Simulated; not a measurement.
# CaHI: a trial structure relaxed, part 4 of 4

Where does this trial cell of CaHI go when cell and atoms are let free, and does the end survive a random kick?

DFT PBE, scalar-relativistic, plane waves, PAW.

## Step 6: Kicked and relaxed without symmetry

Atoms are moved at random (σ = 0.05 Å a coordinate) and the cell is strained at random (σ = 1.5 % a component).

File input.yaml:

```yaml
crystal:
  lattice:
    - [3.9718100788, 0.0371956182, 0.0681795862]
    - [0.0743912364, 7.8845164205, 0.1075465472]
    - [0.1690865783, 0.1333586686, 9.9069052653]
  atoms:
    - { symbol: Ca, position: [0.4994793872, -0.0018487393, 0.11447331] }
    - { symbol: Ca, position: [0.5166846311, 0.4908163494, 0.1233217891] }
    - { symbol: Ca, position: [-0.004748162, 0.2650770536, 0.8792739416] }
    - { symbol: Ca, position: [-0.0027305874, 0.7476368381, 0.8641959929] }
    - { symbol: H, position: [-0.0241255473, -0.0048155901, 0.0013460828] }
    - { symbol: H, position: [0.009596163, 0.4926903839, 0.0059132475] }
    - { symbol: H, position: [0.4918467363, 0.2566498246, 0.0055589802] }
    - { symbol: H, position: [0.4912280484, 0.7478004833, 0.0077086937] }
    - { symbol: I, position: [0.5177360486, 0.4970833209, 0.7160387309] }
    - { symbol: I, position: [0.518699894, 0.0086302986, 0.717672418] }
    - { symbol: I, position: [-0.0167229975, 0.2498817571, 0.2799764517] }
    - { symbol: I, position: [0.0030563854, 0.7503980199, 0.2845203616] }
basis:
  ecutwfc: 420
kpoints:
  mp_grid: { grid: [4, 2, 2] }
hamiltonian:
  xc: pbe
scf:
  occupations: { method: gaussian, width: 0.1 }
  lower_state_search: "off"
output:
  forces: true
  stress: true
  eigenvalues: true
relax:
  adjacent_minimum: "off"
  f_tol: 0.025
  max_steps: 60
  cell: { stress_tol: 0.25 }
```

On the command line:

```
$ dft run input.yaml --threads 1 --pin off --max-ram 2560MiB --backend cpu --events-out ev --progress --plain --runs-dir out
```

Standard output:

```text
Warning: RAYON_NUM_THREADS=1 ignored (pool sized by the plan → 1); use --threads N
Engine: dft, aarch64-unknown-linux-gnu
Pseudopotentials: kind: paw
Pseudopotential: Ca, paw, valence charge 10, recommended cutoff 420 eV (normal), Ca.paw
Pseudopotential: H, paw, valence charge 1, recommended cutoff 420 eV (normal), H.paw
Pseudopotential: I, paw, valence charge 17, recommended cutoff 420 eV (normal), I.paw
Functional definition: PBE
  parameter kappa = 0.804
  parameter beta = 0.06672455060314922
  exchange = pbe_x(kappa = kappa, mu = beta*pi^2/3)
  correlation = pbe_c(beta = beta)
Crystal: 12 atoms, lattice volume = 310.069 Å³
Basis set: ecut = 420 eV, 6073 PW (Γ), exchange–correlation on 54×108×144 points (8 copies of the dense FFT grid, shifted against one another)
Bands: 68, of which v1, the nominal top of the filled ones, is band 56 counted from 1 (55 counted from 0)
Symmetry: 1 space group operations
Space group: P1 (ITA 1), of the structure as read, at distance tolerance 6.8e-5 Å
k-points: 12 of 16 (time reversal used)
Non-local potential: Ca, projectors of the file, l = 0: 3, l = 1: 2, l = 2: 2
Non-local potential: H, projectors of the file, l = 0: 2, l = 1: 1
Non-local potential: I, projectors of the file, l = 0: 2, l = 1: 2, l = 2: 2, l = 3: 2
PAW form: soft (Blöchl's): semilocal exchange-correlation on the pseudo side does not see the compensation charge
PAW one-centre angular grid: Ca, 110 points (default); XC on 64 Gauss nodes
PAW one-centre angular grid: H, 110 points (default); XC on 64 Gauss nodes
PAW one-centre angular grid: I, 590 points (default); XC on 64 Gauss nodes
Initial density: superposition of atomic densities (neutral atoms: chi_scale 0, normalization atom), corrected by the library's trained network
Initial wavefunctions: pseudopotential atomic-orbital guess
Functional: x = pbe(κ = 0.804, μ = 0.2195149727645171), c = pbe(β = 0.06672455060314922)
SCF iter   1: F=—  HF=-37395.705425 eV  |F-HF|=—  |Δ(HF+E_count)|=         —  Δρ=1.17e-3  dr2=9.40e-3  ethr=1.77e-3  ⟨swp⟩=15.2  Hψ=4950  notcnv=0
preconditioner: auto → Resta (q_TF=auto, 2.302 Å⁻¹)  ε∞=3.6  [insulator: Δε(μ)=3.378 eV  Ē_g=8.270 eV  σ=0.100 eV  W_gap=1.00  n_scr=66 (ndim 8)  ℏωp=13.3 eV  f_vac=0.158  D(μ)=0.00/eV (n_scr^D=0)  ε∞_Penn≈3.6]
SCF iter   2: F=—  HF=-37395.707295 eV  |F-HF|=—  |Δ(HF+E_count)|=   1.87e-3  Δρ=7.36e-4  dr2=3.29e-3  ethr=8.39e-6  ⟨swp⟩=2.9  Hψ=1679  notcnv=0  defer=2
SCF iter   3: F=—  HF=-37395.707266 eV  |F-HF|=—  |Δ(HF+E_count)|=   2.87e-5  Δρ=3.74e-4  dr2=5.95e-4  ethr=2.94e-6  ⟨swp⟩=2.0  Hψ=930  notcnv=0  defer=2
SCF iter   4: F=—  HF=-37395.707487 eV  |F-HF|=—  |Δ(HF+E_count)|=   2.21e-4  Δρ=8.97e-5  dr2=8.44e-5  ethr=5.31e-7  ⟨swp⟩=2.0  Hψ=1002  notcnv=0  defer=2
SCF iter   5: F=—  HF=-37395.707743 eV  |F-HF|=—  |Δ(HF+E_count)|=   2.55e-4  Δρ=3.22e-5  dr2=1.46e-5  ethr=7.54e-8  ⟨swp⟩=2.0  Hψ=911  notcnv=0  defer=2
SCF iter   6: F=—  HF=-37395.707741 eV  |F-HF|=—  |Δ(HF+E_count)|=   1.63e-6  Δρ=7.62e-6  dr2=7.76e-7  ethr=1.30e-8  ⟨swp⟩=2.0  Hψ=930  notcnv=0  defer=2
SCF iter   7: F=-37395.707741 eV  HF=-37395.707741 eV  |F-HF|=1.11e-8  |Δ(HF+E_count)|=   2.52e-9  Δρ=2.46e-6  dr2=5.67e-8  ethr=8.93e-11  ⟨swp⟩=12.3  Hψ=4533  notcnv=0
SCF 1 converged in 7 iterations: F = -37395.707741 eV  dr2 = 5.67e-8
relax step   1: F+E_penalty+E_count = -37395.70774119 eV  Δ(F+E_penalty+E_count) = +0.000e0 eV  max|allowed force component| = 6.871e-1 eV/Å  Δτ_max = 0.0000 Å  P = +1.605 GPa  Ω = 310.069 Å³  (7 SCF iters, dr2 threshold 1.00e-7 eV, accepted)
Crystal: 12 atoms, lattice volume = 322.605 Å³
Basis set: ecut = 420 eV, 6297 PW (Γ), exchange–correlation on 54×108×144 points (8 copies of the dense FFT grid, shifted against one another)
Initial density: handed on by an earlier stage of this run
Initial wavefunctions: those handed on with the density
iter 1 solved again at ethr=9.72e-4 eV; its pass at ethr=3.10e-3 eV (dr2=1.09e0 eV) is discarded
SCF iter   1: F=—  HF=-37396.227366 eV  |F-HF|=—  |Δ(HF+E_count)|=         —  Δρ=1.30e-2  dr2=1.09e0  ethr=9.72e-4  ⟨swp⟩=1.2  Hψ=5013  notcnv=0
preconditioner: auto → Resta (q_TF=auto, 2.287 Å⁻¹)  ε∞=3.5  [insulator: Δε(μ)=3.628 eV  Ē_g=8.282 eV  σ=0.100 eV  W_gap=1.00  n_scr=66 (ndim 8)  ℏωp=13.1 eV  f_vac=0.157  D(μ)=0.00/eV (n_scr^D=0)  ε∞_Penn≈3.5]
SCF iter   2: F=—  HF=-37395.939513 eV  |F-HF|=—  |Δ(HF+E_count)|=   2.88e-1  Δρ=5.61e-3  dr2=1.82e-1  ethr=9.72e-4  ⟨swp⟩=4.3  Hψ=1578  notcnv=0  defer=1
SCF iter   3: F=—  HF=-37395.888051 eV  |F-HF|=—  |Δ(HF+E_count)|=   5.15e-2  Δρ=1.33e-3  dr2=8.23e-3  ethr=1.63e-4  ⟨swp⟩=2.7  Hψ=1313  notcnv=0  defer=47
SCF iter   4: F=—  HF=-37395.887216 eV  |F-HF|=—  |Δ(HF+E_count)|=   8.36e-4  Δρ=3.11e-4  dr2=5.13e-4  ethr=7.35e-6  ⟨swp⟩=2.0  Hψ=956  notcnv=0  defer=47
SCF iter   5: F=—  HF=-37395.887669 eV  |F-HF|=—  |Δ(HF+E_count)|=   4.53e-4  Δρ=1.09e-4  dr2=6.42e-5  ethr=4.58e-7  ⟨swp⟩=2.0  Hψ=1249  notcnv=0  defer=54
SCF iter   6: F=—  HF=-37395.887692 eV  |F-HF|=—  |Δ(HF+E_count)|=   2.33e-5  Δρ=3.12e-5  dr2=6.13e-6  ethr=5.73e-8  ⟨swp⟩=2.0  Hψ=1262  notcnv=0  defer=55
SCF iter   7: F=-37395.887699 eV  HF=-37395.887699 eV  |F-HF|=4.61e-7  |Δ(HF+E_count)|=   6.19e-6  Δρ=1.04e-5  dr2=5.87e-7  ethr=1.07e-9  ⟨swp⟩=17.2  Hψ=4542  notcnv=0
SCF 2 converged in 7 iterations: F = -37395.887699 eV  dr2 = 5.87e-7
relax step   2: F+E_penalty+E_count = -37395.88769910 eV  Δ(F+E_penalty+E_count) = -1.800e-1 eV  max|allowed force component| = 5.001e-1 eV/Å  Δτ_max = 0.1948 Å  P = -0.087 GPa  Ω = 322.605 Å³  energy of the carried Pulay correction = -2.671e-3 eV  (7 SCF iters, dr2 threshold 1.20e-6 eV, accepted)
Crystal: 12 atoms, lattice volume = 320.433 Å³
Basis set: ecut = 420 eV, 6255 PW (Γ), exchange–correlation on 54×108×144 points (8 copies of the dense FFT grid, shifted against one another)
iter 1 solved again at ethr=1.53e-4 eV; its pass at ethr=3.10e-3 eV (dr2=1.71e-1 eV) is discarded
SCF iter   1: F=—  HF=-37396.061451 eV  |F-HF|=—  |Δ(HF+E_count)|=         —  Δρ=5.75e-3  dr2=1.89e-1  ethr=1.53e-4  ⟨swp⟩=1.4  Hψ=4896  notcnv=0
preconditioner: auto → Resta (q_TF=auto, 2.290 Å⁻¹)  ε∞=3.6  [insulator: Δε(μ)=3.613 eV  Ē_g=8.119 eV  σ=0.100 eV  W_gap=1.00  n_scr=66 (ndim 8)  ℏωp=13.1 eV  f_vac=0.155  D(μ)=0.00/eV (n_scr^D=0)  ε∞_Penn≈3.6]
SCF iter   2: F=—  HF=-37396.010594 eV  |F-HF|=—  |Δ(HF+E_count)|=   5.09e-2  Δρ=2.38e-3  dr2=2.82e-2  ethr=1.53e-4  ⟨swp⟩=3.2  Hψ=1364  notcnv=0
SCF iter   3: F=—  HF=-37396.003274 eV  |F-HF|=—  |Δ(HF+E_count)|=   7.32e-3  Δρ=6.22e-4  dr2=1.49e-3  ethr=2.52e-5  ⟨swp⟩=2.0  Hψ=1183  notcnv=0
SCF iter   4: F=—  HF=-37396.003190 eV  |F-HF|=—  |Δ(HF+E_count)|=   8.41e-5  Δρ=1.28e-4  dr2=9.49e-5  ethr=1.33e-6  ⟨swp⟩=2.0  Hψ=1011  notcnv=0
SCF iter   5: F=—  HF=-37396.003500 eV  |F-HF|=—  |Δ(HF+E_count)|=   3.11e-4  Δρ=4.77e-5  dr2=1.43e-5  ethr=8.47e-8  ⟨swp⟩=2.0  Hψ=1250  notcnv=0
SCF iter   6: F=—  HF=-37396.003505 eV  |F-HF|=—  |Δ(HF+E_count)|=   4.38e-6  Δρ=1.35e-5  dr2=1.21e-6  ethr=1.28e-8  ⟨swp⟩=2.0  Hψ=1244  notcnv=0
SCF iter   7: F=-37396.003506 eV  HF=-37396.003506 eV  |F-HF|=6.53e-8  |Δ(HF+E_count)|=   1.22e-6  Δρ=4.93e-6  dr2=9.25e-8  ethr=1.07e-9  ⟨swp⟩=13.0  Hψ=4075  notcnv=0
SCF 3 converged in 7 iterations: F = -37396.003506 eV  dr2 = 9.25e-8
relax step   3: F+E_penalty+E_count = -37396.00350606 eV  Δ(F+E_penalty+E_count) = -1.158e-1 eV  max|allowed force component| = 1.983e-2 eV/Å  Δτ_max = 0.1138 Å  P = +0.030 GPa  Ω = 320.433 Å³  energy of the carried Pulay correction = -2.216e-3 eV  (7 SCF iters, dr2 threshold 1.20e-6 eV, accepted)
Initial wavefunctions: pseudopotential atomic-orbital guess (no wavefunctions were taken with the density)
iter 1 solved again at ethr=5.31e-6 eV; its pass at ethr=3.10e-3 eV (dr2=5.95e-3 eV) is discarded
SCF iter   1: F=—  HF=-37395.973336 eV  |F-HF|=—  |Δ(HF+E_count)|=         —  Δρ=5.08e-4  dr2=2.45e-5  ethr=5.31e-6  ⟨swp⟩=4.2  Hψ=6952  notcnv=0
eigensolver tolerance schedule: the retry pair's looser diagonalisation over-reported the residual by 241.84 of it (diagonalisation noise at 0.71 of the residual, at the tolerance the schedule requests for it); recorded, not acted on — ethr = c·dr2/N_el stays at c = 1.0e-1
preconditioner: auto → Resta (q_TF=auto, 2.290 Å⁻¹)  ε∞=3.6  [insulator: Δε(μ)=3.739 eV  Ē_g=8.164 eV  σ=0.100 eV  W_gap=1.00  n_scr=66 (ndim 8)  ℏωp=13.1 eV  f_vac=0.155  D(μ)=0.00/eV (n_scr^D=0)  ε∞_Penn≈3.6]
SCF iter   2: F=—  HF=-37395.995528 eV  |F-HF|=—  |Δ(HF+E_count)|=   2.22e-2  Δρ=2.56e-4  dr2=4.83e-6  ethr=2.19e-8  ⟨swp⟩=3.0  Hψ=1158  notcnv=0
SCF iter   3: F=—  HF=-37396.005622 eV  |F-HF|=—  |Δ(HF+E_count)|=   1.01e-2  Δρ=3.55e-5  dr2=7.16e-7  ethr=4.31e-9  ⟨swp⟩=3.2  Hψ=1286  notcnv=0
SCF iter   4: F=—  HF=-37396.005801 eV  |F-HF|=—  |Δ(HF+E_count)|=   1.79e-4  Δρ=6.25e-6  dr2=6.16e-8  ethr=6.39e-10  ⟨swp⟩=2.0  Hψ=1078  notcnv=0
SCF iter   5: F=—  HF=-37396.005806 eV  |F-HF|=—  |Δ(HF+E_count)|=   5.00e-6  Δρ=7.98e-7  dr2=3.04e-9  ethr=5.50e-11  ⟨swp⟩=2.0  Hψ=1114  notcnv=0
SCF iter   6: F=-37396.005806 eV  HF=-37396.005806 eV  |F-HF|=3.35e-10  |Δ(HF+E_count)|=   1.45e-8  Δρ=2.41e-7  dr2=4.96e-10  ethr=2.68e-12  ⟨swp⟩=9.2  Hψ=3297  notcnv=0
SCF 4 converged in 6 iterations: F = -37396.005806 eV  dr2 = 4.96e-10
relax step   4: F+E_penalty+E_count = -37396.00580614 eV  Δ(F+E_penalty+E_count) = -2.300e-3 eV  max|allowed force component| = 1.982e-2 eV/Å  Δτ_max = 0.0000 Å  P = +0.033 GPa  Ω = 320.433 Å³  stress off target by 1.55e-1 GPa  SCF on the basis re-selected at this cell (its energy is not comparable with the rows above)  (6 SCF iters)
basis re-selected at this cell: Δ(F+E_penalty+E_count) = -2.300e-3 eV, ΔP = +0.003 GPa vs the last step (what re-selecting the basis moved, of the pressure what is left beyond the Pulay correction that the steps carried, after the strain that the cell walked since its last selection, with what the two solves' SCF thresholds leave and, on support functions, any second-order correction that the steps lacked; it is no measure of the basis error at this ecutwfc). This SCF's stress stands 1.55e-1 GPa from its target on what of the cell is left free (relax.cell.stress_tol is 2.50e-1 GPa) and its largest allowed force component is 1.98e-2 eV/Å (relax.f_tol is 2.50e-2 eV/Å): within both
SCF converged after 6 iterations
Free energy (F): -37396.005806 eV
Harris-Foulkes:  -37396.005806 eV  (|F-HF|=3.35e-10)
Internal energy: -37396.005806 eV  (E = F + TS)
E sigma→0 (E₀):  -37396.005806 eV
Fermi energy:    5.760218 eV
--- Per-component energies (eV) ---
  E_band       = -2227.958490
  E_kinetic    = 1921.496126
  E_local      = -12430.326286  (includes V_loc(G=0)·N_el)
  E_nonlocal   = -102.514241
  E_hartree    = 5781.353630
  E_xc         = -1099.723347
  E_vxc        = -1248.963409  (∫ρ·V_xc dr)
  E_paw        = -22702.252835  (= ΣΔE_a)
  E_vpaw       = -1930.354263  (= ΣTr[D̂ρ^β])
  E_aug_tail   = -0.004788  (compensation charges beyond the density's cutoff)
  E_ewald      = -8764.034065
  E_smearing   = -0.000000  (= −TS)
  E_closure    = -0.000000  (closes the sum)
  Σ components = -37396.005806   (vs F -37396.005806, Δ=0.00e0)
--- Forces (eV/Å), atoms counted from 1 ---
  atom   1  Ca     0.00571694    -0.00985710     0.00466787
  atom   2  Ca     0.01498786    -0.00345743    -0.01073767
  atom   3  Ca    -0.01179114     0.01595886    -0.01589335
  atom   4  Ca     0.00375348     0.00760716    -0.00007649
  atom   5  H      0.00008644     0.00536196     0.00737816
  atom   6  H     -0.00206637    -0.01264408    -0.00543318
  atom   7  H      0.00260310     0.00065077    -0.00158765
  atom   8  H      0.00470370     0.00947360     0.00832300
  atom   9  I     -0.00375775    -0.00613921     0.01981949
  atom  10  I      0.00044959     0.00823730     0.01617638
  atom  11  I     -0.00201273    -0.00898083    -0.00870619
  atom  12  I     -0.01267298    -0.00621254    -0.01392178
  max |Σ_I F_I| component: 8.59e-6 eV/Å
--- Stress (GPa, compression-positive) ---
        0.050614      -0.051876      -0.013198
       -0.051876       0.117013      -0.058143
       -0.013198      -0.058143      -0.068454
  P = ⅓ Tr σ = 0.0331 GPa (0.331 kbar)
--- Band table (eV; the first three rows and the last of 12) ---
  k-point 0: bands = ["-39.4077", "-39.4049", "-39.4040", "-39.4012", "-39.4006", "-39.4004", "-39.3985", "-39.3978", "-39.3969", "-39.3968", "-39.3965", "-39.3959", "-39.3940", "-39.3940", "-39.3918", "-39.3914", "-39.3900", "-39.3897", "-39.3890", "-39.3872", "-35.4462", "-35.4348", "-35.4319", "-35.4234", "-16.5435", "-16.5306", "-16.5293", "-16.4483", "-16.4313", "-16.4283", "-16.4269", "-16.4240", "-16.3962", "-16.3928", "-16.3748", "-16.3743", "-7.4100", "-7.3367", "-7.0524", "-7.0420", "0.1533", "0.9863", "0.9929", "2.1345", "2.1370", "2.4741", "3.1875", "3.3539", "3.4192", "3.4719", "3.6948", "3.7119", "3.7227", "3.7411", "3.8683", "3.8809", "7.7287", "8.0680", "8.0989", "8.2970", "8.7317", "8.7406", "8.7639", "8.7677", "8.9775", "9.1487", "9.3692", "9.3763"]
  k-point 1: bands = ["-39.4077", "-39.4049", "-39.4040", "-39.4012", "-39.4006", "-39.4004", "-39.3985", "-39.3978", "-39.3969", "-39.3968", "-39.3965", "-39.3959", "-39.3940", "-39.3940", "-39.3917", "-39.3914", "-39.3900", "-39.3897", "-39.3890", "-39.3872", "-35.4462", "-35.4348", "-35.4319", "-35.4234", "-16.5435", "-16.5306", "-16.5293", "-16.4484", "-16.4313", "-16.4283", "-16.4269", "-16.4240", "-16.3962", "-16.3928", "-16.3748", "-16.3743", "-7.3794", "-7.3681", "-7.0524", "-7.0419", "0.2206", "0.9467", "0.9574", "2.0670", "2.2695", "2.2864", "3.1876", "3.2805", "3.3162", "3.6739", "3.6910", "3.7440", "3.7616", "3.8678", "3.8698", "3.8807", "7.7184", "8.0299", "8.2689", "8.2741", "8.6952", "8.7320", "8.7407", "8.7774", "8.7796", "8.9603", "9.4474", "9.4632"]
  k-point 2: bands = ["-39.4077", "-39.4049", "-39.4040", "-39.4012", "-39.4006", "-39.4004", "-39.3985", "-39.3978", "-39.3969", "-39.3969", "-39.3965", "-39.3957", "-39.3941", "-39.3940", "-39.3917", "-39.3914", "-39.3900", "-39.3897", "-39.3890", "-39.3872", "-35.4439", "-35.4388", "-35.4305", "-35.4232", "-16.5368", "-16.5313", "-16.4923", "-16.4917", "-16.4208", "-16.4199", "-16.4188", "-16.4127", "-16.4121", "-16.4064", "-16.3824", "-16.3761", "-7.2437", "-7.2409", "-7.1928", "-7.1903", "0.5177", "0.5195", "2.1090", "2.1112", "2.3901", "2.3923", "2.6591", "2.6701", "3.2749", "3.2872", "3.5914", "3.5978", "3.7856", "3.7906", "3.7992", "3.8021", "7.9871", "7.9894", "8.1489", "8.1541", "8.4504", "8.4527", "8.7792", "8.7871", "9.4096", "9.4240", "9.5685", "9.5704"]
  k-point 11: bands = ["-39.4080", "-39.4043", "-39.4038", "-39.4008", "-39.4004", "-39.4001", "-39.3988", "-39.3975", "-39.3972", "-39.3972", "-39.3965", "-39.3947", "-39.3937", "-39.3930", "-39.3919", "-39.3914", "-39.3903", "-39.3897", "-39.3886", "-39.3869", "-35.4349", "-35.4346", "-35.4297", "-35.4226", "-16.5196", "-16.5188", "-16.5136", "-16.5131", "-16.4557", "-16.4542", "-16.4539", "-16.4513", "-16.4093", "-16.4089", "-16.4054", "-16.4026", "-6.9400", "-6.9354", "-6.9283", "-6.9260", "1.3232", "1.3326", "1.3351", "1.3431", "2.3043", "2.3078", "2.3120", "2.3168", "2.7090", "2.7135", "2.7293", "2.7305", "3.2244", "3.2299", "3.2503", "3.2547", "8.3151", "8.3238", "8.3544", "8.3636", "8.5809", "8.5938", "8.6252", "8.6380", "9.8041", "9.8099", "9.8278", "9.8321"]
--- Relaxed structure (3 steps of the walk, 3 accepted, 1 SCFs on fresh bases) ---
  F+E_penalty+E_count = -37396.00580614 eV   max|allowed force component| = 1.982e-2 eV/Å   (the final SCF, on the basis selected at the relaxed cell)
  cell:  # Å, volume = 320.4334 Å³
    - [4.0248772973685, 0.00657643009079126, 0.044282129119000035]
    - [0.013069319568642842, 8.040470389657886, 0.0740813778970475]
    - [0.11114159527661077, 0.0932232810146905, 9.90366536599234]
  atoms:
    - { symbol: Ca, position: [0.493078017484892, -0.0026907023158452346, 0.12254284329001736] }
    - { symbol: Ca, position: [0.49240798322747836, 0.49785834422034625, 0.12358703177192416] }
    - { symbol: Ca, position: [0.007334617480558803, 0.25240441034748795, 0.8776393845217891] }
    - { symbol: Ca, position: [0.006185732912702465, 0.752038879132171, 0.8765860639316227] }
    - { symbol: H, position: [-0.00024020445513543576, -0.000530600678285177, -0.0003573271360869639] }
    - { symbol: H, position: [-0.00018261882530485978, 0.5006615184494199, 0.00045244673624157683] }
    - { symbol: H, position: [0.4998228261996673, 0.25009380222515387, 0.00024434986740849533] }
    - { symbol: H, position: [0.49940926495240173, 0.749373632738952, -0.00037229806762094104] }
    - { symbol: I, position: [0.5161106144439969, 0.5058208275279934, 0.7145423868824635] }
    - { symbol: I, position: [0.5150072202837963, 0.005814525440993678, 0.7150018939054021] }
    - { symbol: I, position: [-0.015605800297977007, 0.24440250324614865, 0.2846976547782105] }
    - { symbol: I, position: [-0.013327653607075409, 0.7447528596654633, 0.2854355695186279] }
```

Run time: 76 s. Hardware: 1 thread of Arm Neoverse V2, shared host; peak memory 0.55 GiB.

The steps of the relaxation:

| step | E - E(step 1) (eV/cell) | largest force component (eV/Å) | pressure (GPa) | volume (Å³) |
| --- | --- | --- | --- | --- |
| 1 | 0.0000 | 0.6871 | 1.61 | 310.07 |
| 2 | -0.1800 | 0.5001 | -0.09 | 322.60 |
| 3 | -0.2958 | 0.0198 | 0.03 | 320.43 |
| 4 | -0.2981 | 0.0198 | 0.03 | 320.43 |

Step 1 is the start. Step 4 repeats the geometry before it on a plane-wave basis chosen anew for that cell, so its energy need not be comparable with the rows above.

|  | before | after | change |
| --- | --- | --- | --- |
| a (Å) | 3.973 | 4.025 | +1.3 % |
| b (Å) | 7.886 | 8.041 | +2.0 % |
| c (Å) | 9.909 | 9.905 | 0.0 % |
| α (°) | 88.44 | 88.93 | +0.6 % |
| β (°) | 88.03 | 88.73 | +0.8 % |
| γ (°) | 88.91 | 89.81 | +1.0 % |
| volume (Å³/atom) | 25.84 | 26.70 | +3.3 % |
| shortest distance (Å) | 2.166 | 2.345 | +8.2 % |
| space group (0.01 Å) | P1 | P1 | same |

Change from the reference: +0.1 meV/atom, -0.7 % in volume. At a tolerance of 0.1 Å, which suits this loose relaxation, its space group is C2/m.

## Step 7: Summary of results

The summary covers parts 1 to 4. Changes of volume or cell count from the first structure of part 1.

| quantity | value |
| --- | --- |
| symmetry at the end (tolerance 0.02 Å) | space group P4/nmm (No. 129) |
| conventional cell | a = 4.022 Å, b = 4.022 Å, c = 9.974 Å, α = 90.00°, β = 90.00°, γ = 90.00° |
| volume | 26.89 Å³/atom |
| energy over the elements (uncorrected; H, N, O, F and Cl as molecules) | -1.12 eV/atom |
| gap on the mesh | 3.77 eV |

The symmetry goes from space group Cmme (No. 67) to space group P4/nmm (No. 129), and the volume per atom grows by 6.9 % from the first guess. It lies below the elements, which doesn't yet make it stable: competing phases were not computed in this session. The kick test gives no clear verdict at this accuracy. These runs have no spin-orbit coupling; with I it would split and shift bands.
